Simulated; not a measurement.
# ScGa3 (Pm-3m): from the first guess to the electronic structure, part 2 of 2

What volume does ScGa3 (Pm-3m) take, and is it a metal or an insulator at this level? The pressure is brought towards zero step by step, and the electronic structure follows.

DFT r²SCAN, scalar-relativistic, plane waves, PAW (the target; the first runs use scalar-relativistic PBE). The steps go on from the part before.

**9. Bands and density of states at the final cell**

Contents of input.yaml:

```yaml
crystal:
  lattice:
    - [4.0749244659, 0.0, 0.0]
    - [0.0, 4.0749244659, 0.0]
    - [0.0, 0.0, 4.0749244659]
  atoms:
    - { symbol: Sc, position: [0.0, 0.0, 0.0] }
    - { symbol: Ga, position: [0.0, 0.5, 0.5] }
    - { symbol: Ga, position: [0.5, 0.0, 0.5] }
    - { symbol: Ga, position: [0.5, 0.5, 0.0] }
basis:
  ecutwfc: 500
  ecutrho_ratio: 4
kpoints:
  mp_grid: { grid: [10, 10, 10] }
  band_path:
    path:
      - [[0.0, 0.0, 0.0], [0.0, 0.5, 0.0], [0.5, 0.5, 0.0], [0.0, 0.0, 0.0], [0.5, 0.5, 0.5], [0.0, 0.5, 0.0]]
      - [[0.5, 0.5, 0.5], [0.5, 0.5, 0.0]]
    npoints: 14
hamiltonian:
  xc: r2scan
scf:
  occupations: { method: gaussian, width: 0.05 }
  n_extra_bands: 20
output:
  forces: true
  stress: true
  eigenvalues: true
  populations: true
  dos: { projected: true, de: 0.02, nscf_kmesh: { grid: [15, 15, 15] } }
  bader: true
```

On the command line:

```bash
$ dft run input.yaml --threads 2 --pin off --max-ram 5120MiB --backend cpu --events-out ev --progress --plain --runs-dir out
```

Output:

```text
Warning: RAYON_NUM_THREADS=2 ignored (pool sized by the plan → 2); use --threads N
scf.n_extra_bands = 20 over 25 filled bands (N_el = 50.0): the run solves 45 bands
Engine: dft, aarch64-unknown-linux-gnu
Pseudopotentials: kind: paw
Pseudopotential: Sc, paw, valence charge 11, recommended cutoff 500 eV (meta_gga), Sc.paw
Pseudopotential: Ga, paw, valence charge 13, recommended cutoff 500 eV (meta_gga), Ga.paw
Functional definition: r2SCAN
  parameter k0 = 0.174
  parameter k1 = 0.065
  parameter a1 = 4.9479
  exchange = r2scan_x(k0 = k0, k1 = k1, a1 = a1)
  correlation = r2scan_c
Crystal: 4 atoms, lattice volume = 67.664 Å³
Basis set: ecut = 500 eV, 1743 PW (Γ), exchange–correlation on 120×120×120 points (64 copies of the dense FFT grid, shifted against one another)
Bands: 45, of which v1, the nominal top of the filled ones, is band 25 counted from 1 (24 counted from 0)
Symmetry: 48 space group operations
Space group: Pm-3m (ITA 221), of the structure as read, at distance tolerance 4.1e-5 Å
k-points: 56 of 1000
Non-local potential: Sc, projectors of the file, l = 0: 3, l = 1: 2, l = 2: 3, l = 3: 1
Non-local potential: Ga, projectors of the file, l = 0: 2, l = 1: 2, l = 2: 3, l = 3: 1
PAW form: soft (Blöchl's): semilocal exchange-correlation on the pseudo side does not see the compensation charge
PAW frozen core: Sc, regenerated for the run's functional (the file was generated under x = pbe(κ = 0.804, μ = 0.2195149727645171), c = pbe(β = 0.06672455060314922))
PAW frozen core: Ga, regenerated for the run's functional (the file was generated under x = pbe(κ = 0.804, μ = 0.2195149727645171), c = pbe(β = 0.06672455060314922))
PAW one-centre angular grid: Sc, 590 points (default); XC on 160 Gauss nodes
PAW one-centre angular grid: Ga, 590 points (default); XC on 160 Gauss nodes
Initial density: superposition of atomic densities (neutral atoms: chi_scale 0, normalization atom), corrected by the library's trained network
Initial wavefunctions: pseudopotential atomic-orbital guess
Functional: x = r2scan, c = r2scan; τ floored in thin density (d = 2e-4 eV/Å³)
SCF iter   1: F=—  HF=-13513.430967 eV  |F-HF|=—  |Δ(HF+E_count)|=         —  Δρ=1.26e-2  dr2=8.82e-2  dr2_τ=9.27e-3  ethr=1.77e-3  ⟨swp⟩=5.2  Hψ=10703  notcnv=0  defer=272
preconditioner: auto → Kerker (q_TF=auto, 2.594 Å⁻¹)  [metal: Δε(μ)=0.002 eV  Ē_g=23.602 eV  σ=0.050 eV  W_gap=0.03  n_scr=18 (ndim 8)  ℏωp=31.3 eV  f_vac=0.000  D(μ)=1.07/eV (n_scr^D=6)]
SCF iter   2: F=—  HF=-13513.475940 eV  |F-HF|=—  |Δ(HF+E_count)|=   4.50e-2  Δρ=3.82e-3  dr2=9.60e-3  dr2_τ=5.51e-4  ethr=1.76e-4  ⟨swp⟩=2.0  Hψ=4532  notcnv=0  defer=733
SCF iter   3: F=—  HF=-13513.474440 eV  |F-HF|=—  |Δ(HF+E_count)|=   1.50e-3  Δρ=2.76e-3  dr2=4.46e-3  dr2_τ=8.18e-5  ethr=1.92e-5  ⟨swp⟩=2.3  Hψ=3143  notcnv=0  defer=733
SCF iter   4: F=—  HF=-13513.474192 eV  |F-HF|=—  |Δ(HF+E_count)|=   2.48e-4  Δρ=7.55e-4  dr2=7.43e-4  dr2_τ=1.63e-5  ethr=8.93e-6  ⟨swp⟩=2.1  Hψ=2462  notcnv=0  defer=733
SCF iter   5: F=—  HF=-13513.474340 eV  |F-HF|=—  |Δ(HF+E_count)|=   1.48e-4  Δρ=3.45e-4  dr2=1.38e-4  dr2_τ=6.08e-7  ethr=1.49e-6  ⟨swp⟩=2.9  Hψ=2875  notcnv=0  defer=733
SCF iter   6: F=—  HF=-13513.474371 eV  |F-HF|=—  |Δ(HF+E_count)|=   3.14e-5  Δρ=5.69e-5  dr2=1.87e-6  dr2_τ=4.06e-8  ethr=2.77e-7  ⟨swp⟩=2.0  Hψ=2149  notcnv=0  defer=733
SCF iter   7: F=—  HF=-13513.474377 eV  |F-HF|=—  |Δ(HF+E_count)|=   6.35e-6  Δρ=2.08e-5  dr2=4.49e-7  dr2_τ=1.33e-8  ethr=3.74e-9  ⟨swp⟩=2.0  Hψ=2968  notcnv=0  defer=733
SCF iter   8: F=-13513.474378 eV  HF=-13513.474378 eV  |F-HF|=2.36e-10  |Δ(HF+E_count)|=   2.33e-7  Δρ=5.73e-6  dr2=1.59e-8  dr2_τ=1.02e-9  ethr=2.00e-10  ⟨swp⟩=8.7  Hψ=13918  notcnv=0
SCF 1 converged in 8 iterations: F = -13513.474378 eV  dr2 = 1.59e-8
NSCF: frozen V_eff on 86 k-points
NSCF: frozen V_eff on 120 k-points
SCF converged after 8 iterations
Free energy (F): -13513.474378 eV
Harris-Foulkes:  -13513.474378 eV  (|F-HF|=2.36e-10)
Internal energy: -13513.473214 eV  (E = F + TS)
E sigma→0 (E₀):  -13513.473796 eV
Entropy (-TS):   -0.001163 eV (-0.291 meV/atom)
Fermi energy:    12.146084 eV
--- Per-component energies (eV) ---
  E_band       = -191.125144
  E_kinetic    = 610.750756
  E_local      = -5820.314945  (includes V_loc(G=0)·N_el)
  E_nonlocal   = 1356.349849
  E_hartree    = 2676.476020
  E_xc         = -290.965738
  E_vxc        = -326.120434  (∫ρ·V_xc dr)
  E_paw        = -6968.612639  (= ΣΔE_a)
  E_vpaw       = -1384.219394  (= ΣTr[D̂ρ^β])
  E_aug_tail   = -0.000120  (compensation charges beyond the density's cutoff)
  E_vtau       = 19.474674  (kinetic-family band-sum trace: ∫τ·v_τ [+ j·A + Jᵃ·Aᵃ] dr)
  E_ewald      = -5074.958694
  E_core_change = -2.197701  (= ΣΔE_core)
  E_smearing   = -0.001163  (= −TS)
  E_closure    = -0.000000  (closes the sum)
  Σ components = -13513.474378   (vs F -13513.474378, Δ=0.00e0)
--- Forces (eV/Å), atoms counted from 1 ---
  atom   1  Sc    -0.00000000     0.00000000     0.00000000
  atom   2  Ga     0.00000000    -0.00000000     0.00000000
  atom   3  Ga     0.00000000    -0.00000000     0.00000000
  atom   4  Ga     0.00000000    -0.00000000     0.00000000
  max |Σ_I F_I| component: 1.10e-28 eV/Å
--- Stress (GPa, compression-positive) ---
        0.003086       0.000000       0.000000
        0.000000       0.003086       0.000000
        0.000000       0.000000       0.003086
  P = ⅓ Tr σ = 0.0031 GPa (0.031 kbar)
--- Band table (eV; the first three rows and the last of 56) ---
  k-point 0: bands = ["-39.3834", "-17.0802", "-17.0802", "-17.0802", "-3.6364", "-3.6197", "-3.6197", "-3.6197", "-3.4827", "-3.4827", "-3.3234", "-3.3234", "-3.3234", "-3.2586", "-3.2586", "-3.1355", "-3.1247", "-3.1247", "-3.1247", "0.4137", "8.8226", "8.8226", "9.8380", "9.8380", "9.8380", "13.9737", "13.9737", "13.9737", "15.5295", "16.0063", "16.0063", "17.2871", "17.2871", "17.2871", "20.9087", "20.9087", "20.9087", "23.5969", "23.5969", "23.5969", "24.1827", "24.1827", "28.5874", "28.7579", "30.5882"]
  k-point 1: bands = ["-39.3833", "-17.0837", "-17.0801", "-17.0801", "-3.6273", "-3.6169", "-3.6095", "-3.6095", "-3.4793", "-3.4739", "-3.3260", "-3.3226", "-3.3226", "-3.2647", "-3.2584", "-3.1413", "-3.1379", "-3.1379", "-3.1247", "0.5126", "7.8765", "8.9041", "9.8768", "9.8768", "10.6373", "13.8728", "13.8728", "13.9850", "15.2428", "15.7670", "16.2100", "17.4270", "17.4270", "17.8696", "20.3448", "20.3940", "20.3940", "23.5159", "24.3846", "24.4127", "24.4127", "24.5462", "28.5551", "29.0045", "29.5593"]
  k-point 2: bands = ["-39.3829", "-17.0928", "-17.0797", "-17.0797", "-3.6092", "-3.6018", "-3.5794", "-3.5794", "-3.4702", "-3.4492", "-3.3331", "-3.3211", "-3.3211", "-3.2831", "-3.2581", "-3.1750", "-3.1750", "-3.1580", "-3.1247", "0.8072", "6.5401", "9.1496", "9.9782", "9.9782", "11.6153", "13.6728", "13.6728", "14.0152", "14.0480", "15.8900", "17.2607", "17.5147", "17.5147", "18.5437", "19.2353", "19.9012", "19.9012", "23.3062", "24.5334", "25.6083", "26.0253", "26.0253", "28.0501", "28.0501", "28.1888"]
  k-point 55: bands = ["-39.3795", "-17.1049", "-17.1049", "-17.1049", "-3.5399", "-3.5399", "-3.5399", "-3.5249", "-3.4462", "-3.4462", "-3.4462", "-3.3238", "-3.3238", "-3.3238", "-3.2766", "-3.2766", "-3.1451", "-3.1451", "-3.1451", "6.1357", "6.1357", "6.1357", "7.2475", "8.6374", "8.6374", "8.6374", "14.7736", "14.9015", "14.9015", "16.0589", "16.0589", "16.0589", "23.2077", "23.2077", "23.2077", "23.5216", "23.5216", "27.3642", "27.3642", "27.3642", "27.6446", "27.6446", "27.6446", "28.0151", "28.4243"]
--- Löwdin populations: 4 sites ---
  site symbol       q [e]
     0     Sc     10.3057
     1     Ga     13.2067
     2     Ga     13.2067
     3     Ga     13.2067
  spilling = 0.001485 (of n_electrons = 50.000000)
--- Bader charges: 4 sites ---
  site symbol  charge [e]  shift [e]
     0     Sc      1.4021     0.0002
     1     Ga     -0.4674     0.0001
     2     Ga     -0.4674     0.0001
     3     Ga     -0.4674     0.0001
  estimated error of the sums over rays = 2.0e-4 e
```

Wall time 34 s (2 threads of Arm Neoverse V1, shared host); peak memory 0.61 GiB.

In short: volume 16.916 Å³/atom, pressure 0.00 GPa, a metal on this mesh.

From the band file, the three levels under and over the Fermi level at the path's corners (eV, zero at the Fermi level):

```tsv
point	filled	empty
Γ	-2.31 -2.31 -2.31	1.83 1.83 1.83
X	-1.91 -1.34 -1.16	1.36 1.36 1.95
M	-4.80 -0.55 -0.55	1.52 1.95 2.49
R	-3.51 -3.51 -3.51	2.63 2.75 2.75
```

Bands that cross the Fermi level on the path (counted from 0), with the number of crossings: 24: 6, 25: 3.

The density of states, summed over windows 1 eV wide (Fermi level at zero):

```tsv
from	to	total	Ga 4p	Sc 3d	Ga 4s
-7	-6	1.22	0.46	0.10	0.61
-6	-5	0.99	0.36	0.13	0.48
-5	-4	0.78	0.37	0.11	0.28
-4	-3	1.30	0.85	0.18	0.22
-3	-2	1.79	1.25	0.35	0.14
-2	-1	1.84	1.04	0.63	0.12
-1	0	1.27	0.58	0.50	0.15
0	1	1.49	0.64	0.49	0.30
1	2	1.98	0.68	0.95	0.24
2	3	3.90	0.64	2.75	0.31
3	4	3.09	0.65	1.56	0.58
4	5	2.21	0.87	0.73	0.30
5	6	2.05	1.07	0.40	0.22
```

Below -7 eV the file holds 2.2 more states, down to its end at -10 eV.

The projection uses the shells of the potentials' files: it has no valence p orbitals on Sc, so such weight is missing from the shares.

**10. Outcome**

What follows sums up all 2 parts. Changes of volume or cell count from the first structure of part 1.

| quantity | value |
| --- | --- |
| space group | Pm-3m (No. 221) |
| conventional cell | a = 4.075 Å, b = 4.075 Å, c = 4.075 Å, α = 90.00°, β = 90.00°, γ = 90.00° |
| volume | 16.916 Å³/atom |
| pressure | 0.00 GPa |
| gap | none (metal) |
| states at the Fermi level | about 1.3 (mean within 0.5 eV; 1.8 at the level itself) per eV per cell |
| Bader charges | Sc +1.40; Ga -0.47 e |

From the first run shown, the volume went from 17.17 to 16.92 Å³/atom (-1.5 %) in 6 runs, where the pressure is zero within 0.01 GPa. r²SCAN puts the volume about 3 % below the PBE estimate, which also had a coarser mesh. There is no gap at this level of theory; the largest share of the states at the Fermi level is Ga 4p (44 % of the projected weight, then Sc 3d with 33 %). Sc gives up the most charge, +1.40 e by Bader's partition. Measured lattice constant a of ScGa3: 4.0919 Å (powder; “Type-I superconductivity in ScGa3 and LuGa3 single crystals”, 2012, arxiv:1205.6836). This calculation gives 4.075 Å (-0.4 %). The calculation is for 0 K without zero-point motion.
